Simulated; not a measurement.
Something may be wrong with this calculation of CdHgSe2.

input.yaml

```yaml
crystal:
  lattice:
    - [4.3642254, 0.0, 0.0]
    - [0.0, 4.3642254, 0.0]
    - [0.0, 0.0, 6.15924203]
  atoms:
    - { symbol: Hg, position: [0.0, 0.0, 0.0] }
    - { symbol: Cd, position: [0.5, 0.5, 0.5] }
    - { symbol: Se, position: [0.5, 0.0, 0.74699136] }
    - { symbol: Se, position: [0.0, 0.5, 0.25300864] }
hamiltonian:
  xc: pbesol
  pseudopotentials: { kind: paw }
kpoints:
  mp_grid: { grid: [6, 6, 5] }
scf:
  occupations: { method: fermi_dirac, width: 0.05 }
  max_iter: 50
output:
  forces: true
  stress: true
  eigenvalues: true
relax:
  f_tol: 0.01
  max_steps: 40
  cell: { stress_tol: 0.05 }
basis:
  ecutrho_ratio: 0
```

Potentials or basis: built-in PAW.

Launch:

```console
$ dft run input.yaml --threads 2 --pin off --max-ram 5632MiB --backend cpu --events-out ev --progress --plain --runs-dir out
```

Output:

```text
Error: invalid value for `basis.ecutrho_ratio`: must be in [1, 1024]; got 0
```

Task: What happened, and what is wrong with the input?

Result: The program refused the input. The input holds a flaw that was put in on purpose: a density cutoff under the waves' (basis.ecutrho_ratio = 0).
